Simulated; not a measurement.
# Sr3MgO4 from SrO and MgO: reaction energy, by script

The task is a reaction energy, for Sr3MgO4 from SrO and MgO.


All numbers are computed with an electronic-structure code through its Python package. Level of theory: DFT PBE, plane waves, PAW.

### Step 1. Starting point

Sr3MgO4 Pmmm: Symmetry: Pmmm, No. 47, orthorhombic system. The conventional cell has a = 3.507 Å, b = 5.076 Å, c = 7.118 Å, α = 90.00°, β = 90.00°, γ = 90.00°. Around Sr (site symmetry mm2) lie 6 O at 2.44 to 2.56 Å. Around Sr (site symmetry mmm) lie 6 O at 2.54 to 2.67 Å. Mg (site symmetry mmm) has 6 O at 2.34 to 2.54 Å as nearest neighbours. Only part of the 6 independent sites is listed.

SrO Fm-3m: Symmetry: Fm-3m, No. 225, cubic system. The conventional cell has a = 5.133 Å, b = 5.133 Å, c = 5.133 Å, α = 90.00°, β = 90.00°, γ = 90.00°. Sr (site symmetry m-3m) is surrounded by 6 O at 2.57 Å. Around O (site symmetry m-3m) lie 6 Sr at 2.57 Å.

MgO Fm-3m: The structure is cubic, space group Fm-3m (No. 225). Conventional cell: a = 4.217 Å, b = 4.217 Å, c = 4.217 Å, α = 90.00°, β = 90.00°, γ = 90.00°. Mg (site symmetry m-3m) has 6 O at 2.11 Å as nearest neighbours. O (site symmetry m-3m) is surrounded by 6 Mg at 2.11 Å.

The script holds or builds the structure itself.

### Step 2. The script

reaction_sr3mgo4.py

```python
# -*- coding: utf-8 -*-
"""Reaction energy of Sr3MgO4 from SrO and MgO, after relaxing atoms and volume at fixed cell shape."""

from collections import Counter

import dft as az
import numpy as np

CUTOFF = 460
K_SPACING = 0.3
OCCUPATIONS = "fixed"


def solve(name, crystal):
    calc = crystal.calculation()
    calc = calc.basis(CUTOFF)
    calc = calc.kpoints(spacing=K_SPACING)
    calc = calc.occupations(OCCUPATIONS)
    calc = calc.stress()
    calc = calc.relax(force_tolerance=0.02, fix_cell=["shape"])
    return calc.run(threads=1)


def counts(outcome):
    return Counter(site.symbol for site in outcome.lattice.sites)


def volume_per_atom(outcome):
    return abs(np.linalg.det(outcome.lattice.cell_ang)) / len(outcome.lattice.sites)

phases = {}
sr3mgo4_pmmm = (
    az.Lattice.from_parameters(3.506967, 5.075761, 7.117691, alpha=90.0, beta=90.0, gamma=90.0)
    .atom("Sr", (0.5, 0.5, 0.238859))
    .atom("Sr", (0.0, 0.0, 0.5))
    .atom("Sr", (0.5, 0.5, 0.761141))
    .atom("Mg", (0.0, 0.0, 0.0))
    .atom("O", (0.0, 0.5, 0.5))
    .atom("O", (0.5, 0.0, 0.781966))
    .atom("O", (0.0, 0.5, 0.0))
    .atom("O", (0.5, 0.0, 0.218034))
)
phases["Sr3MgO4 Pmmm"] = sr3mgo4_pmmm
sro_fm_3m = (
    az.Lattice.from_parameters(3.629296, 3.629296, 3.629296, alpha=60.0, beta=60.0, gamma=60.0)
    .atom("Sr", (0.5, 0.5, 0.5))
    .atom("O", (0.0, 0.0, 0.0))
)
phases["SrO Fm-3m"] = sro_fm_3m
mgo_fm_3m = (
    az.Lattice.fcc(4.217)
    .space_group(225)
    .atom("Mg", (0.0, 0.0, 0.0))
    .atom("O", (0.5, 0.0, 0.0))
    .primitive()
)
phases["MgO Fm-3m"] = mgo_fm_3m

done = {name: solve(name, crystal) for name, crystal in phases.items()}

# balance the reaction cell by cell
elements = sorted(counts(done["Sr3MgO4 Pmmm"]))
matrix = np.array([[counts(done[name])[e] for name in ("SrO Fm-3m", "MgO Fm-3m")] for e in elements], float)
x = np.linalg.lstsq(matrix, [counts(done["Sr3MgO4 Pmmm"])[e] for e in elements], rcond=None)[0]
energy = done["Sr3MgO4 Pmmm"].report["free_energy_ev"] - sum(k * done[name].report["free_energy_ev"] for k, name in zip(x, ("SrO Fm-3m", "MgO Fm-3m")))
n = len(done["Sr3MgO4 Pmmm"].lattice.sites)
before = sum(k * len(done[name].lattice.sites) * volume_per_atom(done[name]) for k, name in zip(x, ("SrO Fm-3m", "MgO Fm-3m"))) / n
print(f"{x[0]:.3f} cells of SrO Fm-3m + {x[1]:.3f} cells of MgO Fm-3m -> 1 cell of Sr3MgO4 Pmmm")
print(f"reaction energy {1000 * energy / n:+.1f} meV/atom ({96.4853 * energy / n:+.2f} kJ per mole of atoms)")
print(f"volume per atom {before:.3f} -> {volume_per_atom(done['Sr3MgO4 Pmmm']):.3f} A^3")
```

### Step 3. What the engine is handed

The package turns the script's settings into the engine's input (first run):

```yaml
crystal:
  lattice:
    a: 3.506967
    b: 5.075761
    c: 7.117691
    alpha: 90.0
    beta: 90.0
    gamma: 90.0
  atoms:
    - { symbol: Sr, position: [0.5, 0.5, 0.238859] }
    - { symbol: Sr, position: [0.0, 0.0, 0.5] }
    - { symbol: Sr, position: [0.5, 0.5, 0.761141] }
    - { symbol: Mg, position: [0.0, 0.0, 0.0] }
    - { symbol: O, position: [0.0, 0.5, 0.5] }
    - { symbol: O, position: [0.5, 0.0, 0.781966] }
    - { symbol: O, position: [0.0, 0.5, 0.0] }
    - { symbol: O, position: [0.5, 0.0, 0.218034] }
basis:
  ecutwfc: 460.0
kpoints:
  mp_grid:
    kspacing: 0.3
scf:
  occupations:
    method: fixed
relax:
  f_tol: 0.02
  cell:
    fix: [shape]
output:
  stress: true
```

### Step 4. Running it

Launch:

```
$ python reaction_sr3mgo4.py
```

Standard output:

```text
3.000 cells of SrO Fm-3m + 1.000 cells of MgO Fm-3m -> 1 cell of Sr3MgO4 Pmmm
reaction energy +164.9 meV/atom (+15.91 kJ per mole of atoms)
volume per atom 15.544 -> 15.744 A^3
```

Run time: 31 s. Hardware: 1 thread of Arm Neoverse V2, shared host; peak memory 0.49 GiB.

### Step 5. What changed from run to run

The engine's inputs for the other runs:

Run 2, against run 1:

```diff
@@ -3,6 +3,6 @@
-    a: 3.506967
-    b: 5.075761
-    c: 7.117691
-    alpha: 90.0
-    beta: 90.0
-    gamma: 90.0
+    a: 3.629296
+    b: 3.629296
+    c: 3.629296
+    alpha: 60.0
+    beta: 60.0
+    gamma: 60.0
@@ -10,8 +10,2 @@
-    - { symbol: Sr, position: [0.5, 0.5, 0.238859] }
-    - { symbol: Sr, position: [0.0, 0.0, 0.5] }
-    - { symbol: Sr, position: [0.5, 0.5, 0.761141] }
-    - { symbol: Mg, position: [0.0, 0.0, 0.0] }
-    - { symbol: O, position: [0.0, 0.5, 0.5] }
-    - { symbol: O, position: [0.5, 0.0, 0.781966] }
-    - { symbol: O, position: [0.0, 0.5, 0.0] }
-    - { symbol: O, position: [0.5, 0.0, 0.218034] }
+    - { symbol: Sr, position: [0.5, 0.5, 0.5] }
+    - { symbol: O, position: [0.0, 0.0, 0.0] }
```

Run 3, against run 1:

```diff
@@ -3,6 +3,3 @@
-    a: 3.506967
-    b: 5.075761
-    c: 7.117691
-    alpha: 90.0
-    beta: 90.0
-    gamma: 90.0
+    bravais: fcc
+    a: 4.217
+  space_group: 225
@@ -10,3 +6,0 @@
-    - { symbol: Sr, position: [0.5, 0.5, 0.238859] }
-    - { symbol: Sr, position: [0.0, 0.0, 0.5] }
-    - { symbol: Sr, position: [0.5, 0.5, 0.761141] }
@@ -14,4 +8,2 @@
-    - { symbol: O, position: [0.0, 0.5, 0.5] }
-    - { symbol: O, position: [0.5, 0.0, 0.781966] }
-    - { symbol: O, position: [0.0, 0.5, 0.0] }
-    - { symbol: O, position: [0.5, 0.0, 0.218034] }
+    - { symbol: O, position: [0.5, 0.0, 0.0] }
+  reduce_to_primitive: true
```

### Step 6. The engine's runs

One row for each of the 3 runs:

```csv
run,system,space group at the end,energy (eV/atom),final volume (Å³/atom),pressure (GPa),gap on the mesh (eV),SCF cycles in all,CPU time (s)
1,Sr3MgO4 (8 atoms),Pmmm,-1854.5907,15.74,-0.01,2.99,29,24
2,SrO (2 atoms),Fm-3m,-2057.3169,17.52,0.04,3.33,28,3.2
3,MgO (2 atoms),Fm-3m,-1247.0719,9.62,0.00,4.46,33,3.1
```

Totals carry meaning only in balanced differences at one level of theory.

### Step 7. Path of the relaxation of run 2

Step by step:

```
step  E - E(step 1) (eV/cell)  largest force component (eV/Å)  pressure (GPa)  volume (Å³)
   1                   0.0000                          0.0000            3.32        33.80
   2                  -0.0020                          0.0000           -2.60        36.18
   3                  -0.0119                          0.0000           -0.16        35.10
   4                  -0.0120                          0.0000            0.00        35.03
   5                  -0.0125                          0.0000            0.04        35.03
```

Step 1 is the start. Step 5 repeats the geometry before it on a plane-wave basis chosen anew for that cell, so its energy need not be comparable with the rows above.

Lengths and angles in the start's conventional setting:

|  | before | after | change |
| --- | --- | --- | --- |
| a (Å) | 5.133 | 5.194 | +1.2 % |
| b (Å) | 5.133 | 5.194 | +1.2 % |
| c (Å) | 5.133 | 5.194 | +1.2 % |
| volume (Å³/atom) | 16.90 | 17.52 | +3.6 % |
| shortest distance (Å) | 2.566 | 2.597 | +1.2 % |
| space group (0.01 Å) | Fm-3m | Fm-3m | same |

The run keeps the 48 symmetry operations of the start, so it could not have lowered the symmetry.

### Step 8. Path of the relaxation of run 3

Step by step:

```
step  E - E(step 1) (eV/cell)  largest force component (eV/Å)  pressure (GPa)  volume (Å³)
   1                   0.0000                          0.0000            4.13        18.75
   2                  -0.0040                          0.0000            2.33        18.95
   3                  -0.0059                          0.0000            0.08        19.23
   4                  -0.0059                          0.0000            0.00        19.24
   5                  -0.0063                          0.0000            0.05        19.24
   6                  -0.0063                          0.0000            0.00        19.25
   7                  -0.0063                          0.0000            0.00        19.25
```

Step 1 is the start. Steps 5, 7 each repeat the geometry before them on a plane-wave basis chosen anew, so the energy can jump there without any move.

Lengths and angles in the start's conventional setting:

|  | before | after | change |
| --- | --- | --- | --- |
| a (Å) | 4.217 | 4.254 | +0.9 % |
| b (Å) | 4.217 | 4.254 | +0.9 % |
| c (Å) | 4.217 | 4.254 | +0.9 % |
| volume (Å³/atom) | 9.37 | 9.62 | +2.7 % |
| shortest distance (Å) | 2.108 | 2.127 | +0.9 % |
| space group (0.01 Å) | Fm-3m | Fm-3m | same |

The run keeps the 48 symmetry operations of the start, so it could not have lowered the symmetry.

### Step 9. Summary of results

| quantity | value |
| --- | --- |
| reaction energy | +164.9 meV/atom |
| runs compared | 3 |
| energy against the phases it is made from | +165 meV/atom |

**Reading.** The reaction energy is +164.9 meV an atom, so the product lies above the reactants. The volume per atom goes from 15.544 to 15.744 Å³ (+1.3 %). In run 2, over 3 moves the cell grew by 3.6 % in volume, and the space group stayed Fm-3m. In run 3, over 4 moves the cell grew by 2.7 % in volume, and the space group stayed Fm-3m. Reading the output:
- Atoms and volume are relaxed with the cell's shape held, which in cells of lower than cubic symmetry can hide stresses and shift volumes.
- No functional is typed, so the default, PBE, holds.
- The reactants and the product are the structures named, not necessarily the lowest of each compound, so sign and change of volume hang on that choice. Whether this is the phase that is stable at ambient conditions was not tested.
